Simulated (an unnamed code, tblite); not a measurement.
# The cluster Mo₃N₃: spin states and exact exchange

Is the doublet the ground state of the cluster Mo₃N₃? Other spin states are computed and compared level by level.

Method: as each input shows; program: unnamed code, Gaussian basis.

Plan: quartet, relaxed (GFN1-xTB, GFN2-xTB, PBE0-D4/def2-TZVP, PBE-D4/def2-TZVP, r2SCAN-D4/def2-TZVP, PBE-QIDH/def2-TZVP, LDA/def2-TZVP, CCSD(T)/def2-SVP, MP2/def2-TZVP); the doublet's energies come from earlier runs.

5 further runs of the same task are left out: 1 for a known fault of the program, 1 that didn't finish, 3 set aside as unsound or not needed. Runs told in other sessions of the task aren't counted.

### Step 1. The structure

The doublet was relaxed beforehand with PBE0-D4/def2-SVP. At that level it is the lowest of the isomers that a small search found.

6 atoms, charge 0, spin multiplicity 2.

Atoms are counted from 1 here; the program's logs count them from 0.

Bond lengths: Mo1–N4 1.863 Å, Mo1–N6 1.870 Å, Mo2–N4 1.820 Å, Mo2–N5 1.820 Å, Mo3–N5 1.875 Å, Mo3–N6 1.833 Å. Angles: N4–Mo1–N6 137.0°, N4–Mo2–N5 121.1°, N5–Mo3–N6 128.7°, Mo1–N4–Mo2 95.5°, Mo2–N5–Mo3 110.1°, Mo1–N6–Mo3 92.9°.

Geometry (Å):

```xyz
6

Mo    0.6180   -1.2901   -0.3331
Mo   -1.7381    0.0683   -0.1541
Mo    1.0019    1.3593   -0.1330
N    -1.1090   -1.5768    0.3034
N    -0.8155    1.5787    0.2706
N     2.0427   -0.1393    0.0462
```

Mo takes a core potential in the def2 sets. No spin-orbit coupling is included.

### Step 2. Relaxing the quartet

in.yaml

```yaml
crystal:
  periodic: [false, false, false]
  atoms:
    - {symbol: Mo, position_ang: [0.617985, -1.290138, -0.333135]}
    - {symbol: Mo, position_ang: [-1.738053, 0.068293, -0.154091]}
    - {symbol: Mo, position_ang: [1.001885, 1.359335, -0.133003]}
    - {symbol: N, position_ang: [-1.108989, -1.576834, 0.303434]}
    - {symbol: N, position_ang: [-0.815538, 1.578652, 0.270554]}
    - {symbol: N, position_ang: [2.042720, -0.139298, 0.046240]}
basis:
  gaussian: {orbitals: def2-SVP}
magnetization: {spin_polarized: true, initial_magnetization: 3}
hamiltonian: {xc: pbe0, dispersion: d4}
scf: {lower_state_search: "off"}
output: {orbitals: {seedname: orbitals}}
relax: {f_tol: 0.02, max_steps: 100}
```

Started as:

```sh
> dft run in.yaml --threads 4 --pin off --events-out ev --progress --plain --max-ram 4787MiB
```

Log:

```text
Functional definition: PBE0
  name "PBE0"
  cite "Adamo & Barone, J. Chem. Phys. 110, 6158 (1999) doi:10.1063/1.478522"
  cite "Perdew, Burke & Ernzerhof, Phys. Rev. Lett. 77, 3865 (1996) doi:10.1103/PhysRevLett.77.3865"
  parent pbe
  parameter a = 0.25
  parameter kappa = 0.804
  parameter beta = 0.06672455060314922
  exchange = (1 - a)*pbe_x(kappa = kappa, mu = beta*pi^2/3) + a*exact_x
  correlation = pbe_c(beta = beta)
these checks for a lower state are left out or cut short: stability, starts, cluster_reference, orbital_swaps, neighbouring_geometries, increment
1590 factors; integrals over basis functions are off by at most 1.1e-4 eV
mean field evaluation 1: about -9995.6474 eV, gradient 8.0e1 eV
mean field evaluation 2: about -9552.4692 eV, gradient 2.8e2 eV
mean field evaluation 4: about -10011.9216 eV, gradient 4.9e1 eV
mean field evaluation 8: about -10023.3546 eV, gradient 1.0e1 eV
mean field evaluation 16: about -10024.1548 eV, gradient 1.1e0 eV
mean field evaluation 32: about -10025.0330 eV, gradient 4.0e-6 eV
mean field -10025.03298586 eV, -368.4131670189 hartree, gradient 4.0e-6 eV, S^2 5.659450; 0 other end points of the search recorded, 0 dependent functions left out
the calculation of the forces begins
reference -10025.03302238 eV, -368.4131683609 hartree; 33, 30 occupied and 102, 105 virtual orbitals, 1590 factors
relax step   1: F+E_penalty+E_count = -10025.40234661 eV  Δ(F+E_penalty+E_count) = +0.000e0 eV  max|allowed force component| = 9.569e-1 eV/Å  Δτ_max = 0.0000 Å  (114 SCF iters, accepted)
these checks for a lower state are left out or cut short: stability, starts, cluster_reference, orbital_swaps, neighbouring_geometries, increment
1590 factors; integrals over basis functions are off by at most 1.3e-4 eV
mean field -10025.16102412 eV, -368.4178723383 hartree, gradient 2.6e-6 eV, S^2 5.662691; 0 other end points of the search recorded, 0 dependent functions left out
the calculation of the forces begins
reference -10025.16106056 eV, -368.4178736772 hartree; 33, 30 occupied and 102, 105 virtual orbitals, 1590 factors
relax step   2: F+E_penalty+E_count = -10025.53068755 eV  Δ(F+E_penalty+E_count) = -1.283e-1 eV  max|allowed force component| = 7.341e-1 eV/Å  Δτ_max = 0.1147 Å  (72 SCF iters, accepted)
these checks for a lower state are left out or cut short: stability, starts, cluster_reference, orbital_swaps, neighbouring_geometries, increment
1590 factors; integrals over basis functions are off by at most 1.8e-4 eV
mean field -10025.27268249 eV, -368.4219757077 hartree, gradient 2.4e-6 eV, S^2 5.510794; 0 other end points of the search recorded, 0 dependent functions left out
the calculation of the forces begins
reference -10025.27271859 eV, -368.4219770342 hartree; 33, 30 occupied and 102, 105 virtual orbitals, 1590 factors
relax step   3: F+E_penalty+E_count = -10025.64531254 eV  Δ(F+E_penalty+E_count) = -1.146e-1 eV  max|allowed force component| = 6.015e-1 eV/Å  Δτ_max = 0.1958 Å  (70 SCF iters, accepted)
these checks for a lower state are left out or cut short: stability, starts, cluster_reference, orbital_swaps, neighbouring_geometries, increment
1590 factors; integrals over basis functions are off by at most 2.1e-4 eV
mean field evaluation 64: about -10025.3466 eV, gradient 5.5e-1 eV
mean field -10025.36278069 eV, -368.4252867556 hartree, gradient 4.0e-6 eV, S^2 5.124750; 0 other end points of the search recorded, 0 dependent functions left out
the calculation of the forces begins
reference -10025.36281601 eV, -368.4252880534 hartree; 33, 30 occupied and 102, 105 virtual orbitals, 1590 factors
relax step   4: F+E_penalty+E_count = -10025.73655632 eV  Δ(F+E_penalty+E_count) = -9.124e-2 eV  max|allowed force component| = 7.818e-1 eV/Å  Δτ_max = 0.1216 Å  (73 SCF iters, accepted)
these checks for a lower state are left out or cut short: stability, starts, cluster_reference, orbital_swaps, neighbouring_geometries, increment
1590 factors; integrals over basis functions are off by at most 2.4e-4 eV
mean field -10025.23798565 eV, -368.4207006222 hartree, gradient 1.8e-6 eV, S^2 4.787262; 0 other end points of the search recorded, 0 dependent functions left out
the calculation of the forces begins
reference -10025.23802086 eV, -368.4207019162 hartree; 33, 30 occupied and 102, 105 virtual orbitals, 1590 factors
relax step   5: F+E_penalty+E_count = -10025.60573419 eV  Δ(F+E_penalty+E_count) = +1.308e-1 eV  max|allowed force component| = 1.108e0 eV/Å  Δτ_max = 0.1943 Å  (66 SCF iters, rejected (line search))
these checks for a lower state are left out or cut short: stability, starts, cluster_reference, orbital_swaps, neighbouring_geometries, increment
1590 factors; integrals over basis functions are off by at most 2.0e-4 eV
mean field evaluation 96: about -10025.4380 eV, gradient 4.0e-3 eV
mean field -10025.43796110 eV, -368.4280495844 hartree, gradient 2.4e-6 eV, S^2 4.972893; 0 other end points of the search recorded, 0 dependent functions left out
the calculation of the forces begins
reference -10025.43799638 eV, -368.4280508810 hartree; 33, 30 occupied and 102, 105 virtual orbitals, 1590 factors
relax step   6: F+E_penalty+E_count = -10025.81250640 eV  Δ(F+E_penalty+E_count) = -7.595e-2 eV  max|allowed force component| = 5.798e-1 eV/Å  Δτ_max = 0.0513 Å  (63 SCF iters, accepted)
these checks for a lower state are left out or cut short: stability, starts, cluster_reference, orbital_swaps, neighbouring_geometries, increment
1590 factors; integrals over basis functions are off by at most 1.7e-4 eV
mean field -10025.45961731 eV, -368.4288454355 hartree, gradient 8.1e-6 eV, S^2 4.852596; 0 other end points of the search recorded, 0 dependent functions left out
the calculation of the forces begins
reference -10025.45965302 eV, -368.4288467479 hartree; 33, 30 occupied and 102, 105 virtual orbitals, 1590 factors
relax step   7: F+E_penalty+E_count = -10025.83126589 eV  Δ(F+E_penalty+E_count) = -1.876e-2 eV  max|allowed force component| = 5.427e-1 eV/Å  Δτ_max = 0.0974 Å  (53 SCF iters, accepted)
these checks for a lower state are left out or cut short: stability, starts, cluster_reference, orbital_swaps, neighbouring_geometries, increment
1590 factors; integrals over basis functions are off by at most 1.8e-4 eV
mean field -10025.48302801 eV, -368.4297057628 hartree, gradient 2.1e-6 eV, S^2 4.863501; 0 other end points of the search recorded, 0 dependent functions left out
the calculation of the forces begins
reference -10025.48306375 eV, -368.4297070762 hartree; 33, 30 occupied and 102, 105 virtual orbitals, 1590 factors
relax step   8: F+E_penalty+E_count = -10025.85479917 eV  Δ(F+E_penalty+E_count) = -2.353e-2 eV  max|allowed force component| = 1.393e-1 eV/Å  Δτ_max = 0.0282 Å  (49 SCF iters, accepted)
these checks for a lower state are left out or cut short: stability, starts, cluster_reference, orbital_swaps, neighbouring_geometries, increment
1590 factors; integrals over basis functions are off by at most 1.6e-4 eV
mean field evaluation 128: about -10025.4843 eV, gradient 1.4e-5 eV
mean field -10025.48432625 eV, -368.4297534724 hartree, gradient 2.9e-6 eV, S^2 4.804933; 0 other end points of the search recorded, 0 dependent functions left out
the calculation of the forces begins
reference -10025.48436220 eV, -368.4297547934 hartree; 33, 30 occupied and 102, 105 virtual orbitals, 1590 factors
relax step   9: F+E_penalty+E_count = -10025.85550704 eV  Δ(F+E_penalty+E_count) = -7.079e-4 eV  max|allowed force component| = 1.258e-1 eV/Å  Δτ_max = 0.0487 Å  (54 SCF iters, accepted)
these checks for a lower state are left out or cut short: stability, starts, cluster_reference, orbital_swaps, neighbouring_geometries, increment
1590 factors; integrals over basis functions are off by at most 1.7e-4 eV
mean field -10025.48868591 eV, -368.4299136867 hartree, gradient 2.9e-6 eV, S^2 4.803621; 0 other end points of the search recorded, 0 dependent functions left out
the calculation of the forces begins
reference -10025.48872183 eV, -368.4299150070 hartree; 33, 30 occupied and 102, 105 virtual orbitals, 1590 factors
relax step  10: F+E_penalty+E_count = -10025.85958049 eV  Δ(F+E_penalty+E_count) = -4.073e-3 eV  max|allowed force component| = 4.016e-2 eV/Å  Δτ_max = 0.0211 Å  (52 SCF iters, accepted)
these checks for a lower state are left out or cut short: stability, starts, cluster_reference, orbital_swaps, neighbouring_geometries, increment
1590 factors; integrals over basis functions are off by at most 1.7e-4 eV
mean field -10025.48890551 eV, -368.4299217572 hartree, gradient 9.9e-6 eV, S^2 4.799651; 0 other end points of the search recorded, 0 dependent functions left out
the calculation of the forces begins
reference -10025.48894146 eV, -368.4299230781 hartree; 33, 30 occupied and 102, 105 virtual orbitals, 1590 factors
relax step  11: F+E_penalty+E_count = -10025.85969341 eV  Δ(F+E_penalty+E_count) = -1.129e-4 eV  max|allowed force component| = 1.227e-2 eV/Å  Δτ_max = 0.0022 Å  (37 SCF iters, accepted)
Total energy: -10025.85972935 eV, -368.4435492818 hartree
Atom 0 at     0.508172    -1.159725    -0.522233 Å, force    -0.007944     0.005266     0.000281 eV/Å
Atom 1 at    -1.684935    -0.011953    -0.049138 Å, force     0.012265    -0.005672    -0.000298 eV/Å
Atom 2 at     1.051593     1.383509    -0.327735 Å, force    -0.005552    -0.006645     0.000777 eV/Å
Atom 3 at    -1.088037    -1.688759     0.311224 Å, force    -0.001934    -0.003424    -0.001245 eV/Å
Atom 4 at    -0.634982     1.547457     0.265447 Å, force     0.003820     0.007136    -0.000746 eV/Å
Atom 5 at     1.848200    -0.070518     0.322435 Å, force    -0.000655     0.003339     0.001232 eV/Å
Dipole moment:     0.027029     0.372630    -0.593143 e Å
Checks for a lower state left out: stability, starts, cluster_reference, orbital_swaps, neighbouring_geometries, increment
```

Run time: 80 s. Hardware: 4 threads of Arm Neoverse V1, shared host.

The steps of the relaxation: (the energy doesn't fall at every step)

| step | energy from step 1 (eV) | largest force component (eV/Å) |
| --- | --- | --- |
| 1 | 0.0000 | 0.9569 |
| 2 | -0.1283 | 0.7341 |
| 3 | -0.2430 | 0.6015 |
| 4 | -0.3342 | 0.7818 |
| 5 | -0.2034 | 1.1080 |
| 6 | -0.4102 | 0.5798 |
| 7 | -0.4289 | 0.5427 |
| 8 | -0.4525 | 0.1393 |
| 9 | -0.4532 | 0.1258 |
| 10 | -0.4572 | 0.0402 |
| 11 | -0.4573 | 0.0123 |

Distances of close pairs at the start and the end, largest changes first:

| bond | before (Å) | after (Å) | change (Å) |
| --- | --- | --- | --- |
| Mo1–Mo2 | 2.725 | 2.520 | -0.205 |
| Mo2–N5 | 1.820 | 1.906 | +0.086 |
| Mo3–N5 | 1.875 | 1.795 | -0.079 |
| Mo1–Mo3 | 2.685 | 2.608 | -0.077 |
| Mo3–N6 | 1.833 | 1.781 | -0.053 |
| Mo1–N6 | 1.870 | 1.922 | +0.052 |
| Mo1–N4 | 1.863 | 1.877 | +0.014 |
| Mo2–N4 | 1.820 | 1.816 | -0.004 |

### Step 3. Quartet, first pass, PBE0-D4/def2-SVP

start.molden holds the orbitals of an earlier run on this state, given as this run's starting guess.

in.yaml

```yaml
crystal:
  periodic: [false, false, false]
  atoms:
    - {symbol: Mo, position_ang: [0.508172, -1.159725, -0.522233]}
    - {symbol: Mo, position_ang: [-1.684935, -0.011953, -0.049138]}
    - {symbol: Mo, position_ang: [1.051593, 1.383509, -0.327735]}
    - {symbol: N, position_ang: [-1.088037, -1.688759, 0.311224]}
    - {symbol: N, position_ang: [-0.634982, 1.547457, 0.265447]}
    - {symbol: N, position_ang: [1.848200, -0.070518, 0.322435]}
basis:
  gaussian: {orbitals: def2-SVP, initial_orbitals: start.molden}
magnetization: {spin_polarized: true, initial_magnetization: 3}
hamiltonian: {xc: pbe0, dispersion: d4}
output: {orbitals: {seedname: orbitals}}
```

The command is unchanged.

Log:

```text
Functional definition: PBE0
  name "PBE0"
  cite "Adamo & Barone, J. Chem. Phys. 110, 6158 (1999) doi:10.1063/1.478522"
  cite "Perdew, Burke & Ernzerhof, Phys. Rev. Lett. 77, 3865 (1996) doi:10.1103/PhysRevLett.77.3865"
  parent pbe
  parameter a = 0.25
  parameter kappa = 0.804
  parameter beta = 0.06672455060314922
  exchange = (1 - a)*pbe_x(kappa = kappa, mu = beta*pi^2/3) + a*exact_x
  correlation = pbe_c(beta = beta)
1406 factors; integrals over basis functions are off by at most 9.8e-4 eV
mean field evaluation 1: about -10025.2136 eV, gradient 5.2e-1 eV
mean field evaluation 2: about -10025.4888 eV, gradient 4.1e-4 eV
mean field evaluation 4: about -10025.4888 eV, gradient 1.8e-5 eV
mean field evaluation 8: about -10025.4888 eV, gradient 1.0e-5 eV
mean field evaluation 16: about -9994.4872 eV, gradient 8.0e1 eV
mean field evaluation 32: about -9920.5744 eV, gradient 1.2e2 eV
mean field evaluation 64: about -9893.1479 eV, gradient 1.4e2 eV
mean field evaluation 96: about -9884.9843 eV, gradient 1.4e2 eV
mean field evaluation 128: about -9878.6258 eV, gradient 1.6e2 eV
mean field evaluation 160: about -10017.0748 eV, gradient 3.7e1 eV
mean field evaluation 192: about -10024.8994 eV, gradient 1.3e-2 eV
mean field evaluation 224: about -10024.8995 eV, gradient 9.1e-5 eV
mean field evaluation 256: about -10024.8961 eV, gradient 1.6e-1 eV
mean field evaluation 288: about -10024.8995 eV, gradient 1.0e-3 eV
mean field evaluation 320: about -10023.6607 eV, gradient 1.7e1 eV
mean field evaluation 352: about -10025.4888 eV, gradient 5.6e-3 eV
mean field evaluation 384: about -10025.4807 eV, gradient 7.9e-1 eV
mean field evaluation 416: about -10025.0693 eV, gradient 2.8e-1 eV
mean field -10025.48883418 eV, -368.4299191356 hartree, gradient 3.3e-6 eV, S^2 4.799653; 15 other end points of the search recorded, 0 dependent functions left out
reference -10025.48887007 eV, -368.4299204545 hartree; 33, 30 occupied and 102, 105 virtual orbitals, 1406 factors
Total energy: -10025.85965796 eV, -368.4435466583 hartree
```

Wall time 83 s (4 threads of Arm Neoverse V1, shared host); peak memory 0.69 GiB.

HOMO -5.27 eV, LUMO -2.89 eV (over both spins); ⟨S²⟩ 4.800 (pure: 3.75); the next solution that the search met lies 0.134 eV higher. Doubts: spin contamination.

### Step 4. Quartet, GFN1-xTB

Tight binding, by tblite at 300 K electronic temperature and without a spin-polarisation term:

```python
tblite.interface.Calculator('GFN1-xTB', numbers, positions, charge=0, uhf=3).singlepoint()
```

Energy -427.9420 eV.

### Step 5. Quartet, GFN2-xTB

Tight binding, by tblite at 300 K electronic temperature and without a spin-polarisation term:

```python
tblite.interface.Calculator('GFN2-xTB', numbers, positions, charge=0, uhf=3).singlepoint()
```

Energy -403.2892 eV.

### Step 6. Quartet, PBE0-D4/def2-TZVP

Changes to in.yaml since step 3:

```diff
@@ -10,5 +10,6 @@
 basis:
-  gaussian: {orbitals: def2-SVP, initial_orbitals: start.molden}
+  gaussian: {orbitals: def2-TZVP, initial_orbitals: start.molden}
 magnetization: {spin_polarized: true, initial_magnetization: 3}
 hamiltonian: {xc: pbe0, dispersion: d4}
+scf: {omitted_lower_state_checks: [starts]}
 output: {orbitals: {seedname: orbitals}}
```

The command is unchanged.

Log:

```text
Functional definition: PBE0
  name "PBE0"
  cite "Adamo & Barone, J. Chem. Phys. 110, 6158 (1999) doi:10.1063/1.478522"
  cite "Perdew, Burke & Ernzerhof, Phys. Rev. Lett. 77, 3865 (1996) doi:10.1103/PhysRevLett.77.3865"
  parent pbe
  parameter a = 0.25
  parameter kappa = 0.804
  parameter beta = 0.06672455060314922
  exchange = (1 - a)*pbe_x(kappa = kappa, mu = beta*pi^2/3) + a*exact_x
  correlation = pbe_c(beta = beta)
these checks for a lower state are left out or cut short: starts
1599 factors; their error is unknown
mean field evaluation 1: about -10029.7982 eV, gradient 8.4e1 eV
mean field evaluation 2: about -10032.3205 eV, gradient 2.5e0 eV
mean field evaluation 4: about -10032.5606 eV, gradient 3.4e-1 eV
mean field evaluation 8: about -10032.5609 eV, gradient 8.4e-5 eV
mean field -10032.56094545 eV, -368.6898144314 hartree, gradient 6.8e-6 eV, S^2 4.810773; 0 other end points of the search recorded, 0 dependent functions left out
reference -10032.56098923 eV, -368.6898160403 hartree; 33, 30 occupied and 180, 183 virtual orbitals, 1599 factors
Total energy: -10032.93177713 eV, -368.7034422441 hartree
Checks for a lower state left out: starts
```

Wall time 32 s (4 threads of Arm Neoverse V1, shared host); peak memory 1.3 GiB.

HOMO -5.20 eV, LUMO -2.83 eV (over both spins); ⟨S²⟩ 4.811 (pure: 3.75). Doubts: spin contamination.

### Step 7. Quartet, PBE-D4/def2-TZVP

Changes to in.yaml since step 6:

```diff
@@ -12,3 +12,3 @@
 magnetization: {spin_polarized: true, initial_magnetization: 3}
-hamiltonian: {xc: pbe0, dispersion: d4}
+hamiltonian: {xc: pbe, dispersion: d4}
 scf: {omitted_lower_state_checks: [starts]}
```

Same command.

Log:

```text
Functional definition: PBE
  name "PBE"
  cite "Perdew, Burke & Ernzerhof, Phys. Rev. Lett. 77, 3865 (1996) doi:10.1103/PhysRevLett.77.3865"
  parent pbe
  parameter kappa = 0.804
  parameter beta = 0.06672455060314922
  exchange = pbe_x(kappa = kappa, mu = beta*pi^2/3)
  correlation = pbe_c(beta = beta)
these checks for a lower state are left out or cut short: starts
1389 factors; their error is unknown
mean field evaluation 1: about -10037.3931 eV, gradient 7.0e0 eV
mean field evaluation 2: about -10037.7765 eV, gradient 7.6e-1 eV
mean field evaluation 4: about -10037.8136 eV, gradient 2.6e-1 eV
mean field evaluation 8: about -10037.8175 eV, gradient 2.1e-5 eV
mean field evaluation 16: about -10037.8175 eV, gradient 2.8e-6 eV
mean field -10037.81747552 eV, -368.8829883483 hartree, gradient 2.8e-6 eV, S^2 4.198854; 0 other end points of the search recorded, 0 dependent functions left out
reference -10037.81753086 eV, -368.8829903821 hartree; 33, 30 occupied and 180, 183 virtual orbitals, 1389 factors
Total energy: -10038.25342366 eV, -368.8990091469 hartree
Checks for a lower state left out: starts
```

Run time: 9.5 s. Hardware: 4 threads of Arm Neoverse V1, shared host.

From the report: HOMO -4.24 eV, LUMO -3.47 eV (over both spins); ⟨S²⟩ 4.199 (pure: 3.75). Doubts: spin contamination.

### Step 8. Quartet, r2SCAN-D4/def2-TZVP

Changes to in.yaml since step 7:

```diff
@@ -12,3 +12,3 @@
 magnetization: {spin_polarized: true, initial_magnetization: 3}
-hamiltonian: {xc: pbe, dispersion: d4}
+hamiltonian: {xc: r2scan, dispersion: d4}
 scf: {omitted_lower_state_checks: [starts]}
```

Launched as before.

Log:

```text
Functional definition: r2SCAN
  name "r2SCAN"
  cite "Furness, Kaplan, Ning, Perdew & Sun, J. Phys. Chem. Lett. 11, 8208 (2020) doi:10.1021/acs.jpclett.0c02405"
  cite "Furness, Kaplan, Ning, Perdew & Sun, J. Phys. Chem. Lett. 11, 9248 (2020) doi:10.1021/acs.jpclett.0c03077"
  parent r2scan
  parameter k0 = 0.174
  parameter k1 = 0.065
  parameter a1 = 4.9479
  exchange = r2scan_x(k0 = k0, k1 = k1, a1 = a1)
  correlation = r2scan_c
these checks for a lower state are left out or cut short: starts
1389 factors; their error is unknown
mean field evaluation 1: about -10040.2079 eV, gradient 4.5e0 eV
mean field evaluation 2: about -10040.3514 eV, gradient 2.8e-1 eV
mean field evaluation 4: about -10040.3443 eV, gradient 1.7e-1 eV
mean field evaluation 8: about -10040.3445 eV, gradient 1.4e-4 eV
mean field evaluation 16: about -10040.3445 eV, gradient 1.6e-5 eV
mean field -10040.34445142 eV, -368.9758529998 hartree, gradient 4.3e-6 eV, S^2 4.726911; 0 other end points of the search recorded, 0 dependent functions left out
reference -10040.34449049 eV, -368.9758544357 hartree; 33, 30 occupied and 180, 183 virtual orbitals, 1389 factors
Total energy: -10040.43300298 eV, -368.9791072096 hartree
Checks for a lower state left out: starts
```

It took 51 s on 4 threads of Arm Neoverse V1, shared host; peak memory 0.82 GiB.

From the report: HOMO -4.46 eV, LUMO -3.46 eV (over both spins); ⟨S²⟩ 4.727 (pure: 3.75). Doubts: spin contamination.

(Continued in part 2 of 2.)
